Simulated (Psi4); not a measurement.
# PBE0/cc-pVDZ run of CBr2F2 (SMILES FC(F)(Br)Br)

Aim: the energy change on altering one bond length of CBr2F2 at PBE0/cc-pVDZ, from 2 runs. 

Program for the calculation: Psi4 1.11.

4 further runs of the same task are left out: 1 that didn't finish, 3 set aside as unsound or not needed.

**What was measured.**

NIST CCCBDB quotes, for the gas: dipole moment 0.66 D.

How close the calculation comes is told below.

## 1. The structure to begin with

The species is CBr2F2 (5 atoms), meant as a singlet with charge 0. SMILES: `FC(F)(Br)Br`. Geometry: relaxed at PBE0-D4/def2-TZVP.

Bond lengths: F1–C2 1.324 Å, C2–F3 1.324 Å, C2–Br4 1.933 Å, C2–Br5 1.933 Å. Angles: F1–C2–F3 108.1°, F1–C2–Br4 109.2°, F1–C2–Br5 109.2°, F3–C2–Br4 109.2°, F3–C2–Br5 109.2°, Br4–C2–Br5 111.7°.

## 2. Energy and forces at PBE0/cc-pVDZ

calc.inp reads:

```
memory 1.6 GB

molecule {
  0 1
  F     -0.970400    -0.113400     0.986300
  C      0.004800    -0.087600     0.090900
  F      0.914800    -0.981400     0.446600
  Br    -0.709300    -0.561200    -1.642100
  Br     0.810000     1.669900     0.077000
  units angstrom
  symmetry c1
}

set basis cc-pVDZ
set puream true
set e_convergence 1e-09
set d_convergence 1e-08
set scf_type pk
set dft_radial_points 99
set dft_spherical_points 590

energy_value, wavefunction = gradient("pbe0", return_wfn=True)
oeprop(wavefunction, "WIBERG_LOWDIN_INDICES", "QUADRUPOLE", "MAYER_INDICES", title="PBE0")
```

The run is started by

```bash
$ psi4 calc.inp calc.out -n 1
```

calc.out:

```text
[...]
  Running in c1 symmetry.
[...]
  Nuclear repulsion =  629.560197423438240
[...]
  Multiplicity = 1
[...]
  Nalpha       = 47
  Nbeta        = 47
[...]
    Number of basis functions: 96
[...]
   @RKS iter   1: -5384.93196501775037   -2.56758e+00   9.36904e-03 ADIIS/DIIS
[...]
   @RKS iter  11: -5385.21655077435207    1.81899e-12   2.36736e-09 DIIS
[...]
    Orbital Energies [Eh]
    ---------------------
    Doubly Occupied:
       1A   -483.312165     2A   -483.312161     3A    -62.716120
       4A    -62.716115     5A    -56.490646     6A    -56.490641
       7A    -56.487016     8A    -56.487012     9A    -56.486998
      10A    -56.486993    11A    -24.847833    12A    -24.847818
      13A    -10.508350    14A     -8.822135    15A     -8.822093
      16A     -6.634408    17A     -6.634403    18A     -6.620450
      19A     -6.620444    20A     -6.620412    21A     -6.620406
      22A     -2.715762    23A     -2.715752    24A     -2.711700
      25A     -2.711694    26A     -2.711683    27A     -2.711662
      28A     -2.700333    29A     -2.700332    30A     -2.700328
      31A     -2.700327    32A     -1.362139    33A     -1.294008
      34A     -0.880926    35A     -0.827060    36A     -0.711329
[...]
  @RKS Final Energy: -5385.21655077435207
   => Energetics <=
    Nuclear Repulsion Energy =            629.5601974234382396
    One-Electron Energy =               -8748.2944517437899776
    Two-Electron Energy =                2890.5769009035720956
    DFT Exchange-Correlation Energy =    -157.0591973575723728
    Empirical Dispersion Energy =           0.0000000000000000
    VV10 Nonlocal Energy =                  0.0000000000000000
    Total Energy =                      -5385.2165507743520720
[...]
  -Total Gradient:
     Atom            X                  Y                   Z
    ------   -----------------  -----------------  -----------------
       1        0.002787475001    -0.000376032100    -0.001968523521
       2       -0.000014271038    -0.000020089626     0.000055324227
       3       -0.002649415523     0.002116243301    -0.000409712097
       4        0.000999539986     0.000701292436     0.002349721881
       5       -0.001122666389    -0.002411875924    -0.000039785796
[...]
 Multipole Moments:
 ------------------------------------------------------------------------------------
     Multipole            Electronic (a.u.)      Nuclear  (a.u.)        Total (a.u.)
 ------------------------------------------------------------------------------------
 L = 1.  Multiply by 2.5417464519 to convert [e a0] to [Debye]
 Dipole X            :          0.1751729           -0.1695889            0.0055840
 Dipole Y            :          2.4695549           -2.3906191            0.0789358
 Dipole Z            :         -3.3598782            3.2526270           -0.1072512
 Magnitude           :                                                    0.1332849
 L = 2.  Multiply by 1.3450342976 to convert [e a0^2] to [Debye ang]
 Quadrupole XX       :       -240.0403979          201.6941587          -38.3462391
 Quadrupole XY       :       -189.3400804          190.1932988            0.8532184
[...]
```

Wall time 3.2 min (1 thread of Intel Xeon Platinum 8488C (Sapphire Rapids), shared host); peak memory 0.91 GiB.

## 3. The distorted shape: a single-point energy at PBE0/cc-pVDZ

job.dat reads:

```
memory 1.6 GB

molecule mol {
  0 1
  F     -1.211965    -0.640661     0.990470
  C     -0.236765    -0.614861     0.095070
  F      0.673235    -1.508661     0.450770
  Br    -0.950865    -1.088461    -1.637930
  Br     0.810000     1.669900     0.077000
  symmetry c1
  no_reorient
  no_com
}

set basis cc-pVDZ
set reference rks
set puream true
set e_convergence 1e-09
set d_convergence 1e-08
set scf_type pk
set dft_radial_points 99
set dft_spherical_points 590

E, wfn = energy("pbe0", return_wfn=True)
oeprop(wfn, "MULLIKEN_CHARGES", "QUADRUPOLE", "DIPOLE", title="PBE0")
print_variables()
```

The run is started by

```bash
$ psi4 -i job.dat -o job.out -n 1
```

job.out, cut to the lines that bear on the results:

```text
[...]
  Running in c1 symmetry.
[...]
  Nuclear repulsion =  568.817042035842178
[...]
  Multiplicity = 1
[...]
  Nalpha       = 47
  Nbeta        = 47
[...]
    Number of basis functions: 96
[...]
   @RKS iter   1: -5384.78416377600388   -2.77297e+00   9.93861e-03 ADIIS/DIIS
[...]
   @RKS iter  13: -5385.17057782435222    3.63798e-12   3.02216e-09 DIIS
[...]
  @RKS Final Energy: -5385.17057782435222
   => Energetics <=
    Nuclear Repulsion Energy =            568.8170420358421779
    One-Electron Energy =               -8626.6032075820749014
    Two-Electron Energy =                2829.5578032622393039
    DFT Exchange-Correlation Energy =    -156.9422155403582622
    Empirical Dispersion Energy =           0.0000000000000000
    VV10 Nonlocal Energy =                  0.0000000000000000
    Total Energy =                      -5385.1705778243513123
[...]
 Multipole Moments:
 ------------------------------------------------------------------------------------
     Multipole            Electronic (a.u.)      Nuclear  (a.u.)        Total (a.u.)
 ------------------------------------------------------------------------------------
 L = 1.  Multiply by 2.5417464519 to convert [e a0] to [Debye]
 Dipole X            :         20.7947771          -21.1638649           -0.3690878
 Dipole Y            :          4.4195619           -5.0695664           -0.6500045
 Dipole Z            :         77.4069736          -77.6506795           -0.2437059
 Magnitude           :                                                    0.7862088
 L = 2.  Multiply by 1.3450342976 to convert [e a0^2] to [Debye ang]
 Quadrupole XX       :       -296.4350465          257.9874198          -38.4476267
 Quadrupole XY       :       -293.1891999          293.8500321            0.6608322
[...]
  Mulliken Charges: (a.u.)
   Center  Symbol    Alpha    Beta     Spin     Total
       1     F     4.54042  4.54042  0.00000 -0.08085
       2     C     2.87661  2.87661  0.00000  0.24678
       3     F     4.54044  4.54044  0.00000 -0.08088
       4    BR    17.46258 17.46258  0.00000  0.07483
       5    BR    17.57995 17.57995  0.00000 -0.15989
   Total alpha = 47.00000, Total beta = 47.00000, Total charge =  0.00000
  Variable Map:
  ----------------------------------------------------------------------------
  "CURRENT ENERGY"              =>   -5385.170577824352
[...]
```

Wall time 43 s (1 thread of Intel Xeon Platinum 8488C (Sapphire Rapids), shared host); peak memory 0.9 GiB.

## 4. Outcome

Level: PBE0/cc-pVDZ.

| quantity | value |
| --- | --- |
| first shape: total energy | -5385.21655 Eh |
| first shape: dipole moment | 0.34 D |
| first shape: HOMO energy | -8.47 eV |
| first shape: LUMO energy | -1.52 eV |
| first shape: HOMO–LUMO gap | 6.95 eV |
| first shape: largest force on an atom | 0.177 eV/Å |
| distorted shape: total energy | -5385.17058 Eh |
| distorted shape: dipole moment | 2.00 D |
| distorted shape: HOMO energy | -8.17 eV |
| distorted shape: LUMO energy | -4.14 eV |
| distorted shape: HOMO–LUMO gap | 4.03 eV |
| energy change with the C2–Br5 bond stretched from 1.933 to 2.513 Å | 1.251 eV |

What this shows: With the C2–Br5 bond stretched from 1.933 to 2.513 Å the energy rises by 1.25 eV (29 kcal/mol). The first shape isn't relaxed at this level, so the change isn't measured from a minimum. The measured dipole moment is 0.66 D (NIST CCCBDB); the computed value is 0.32 D (49 %) too low.
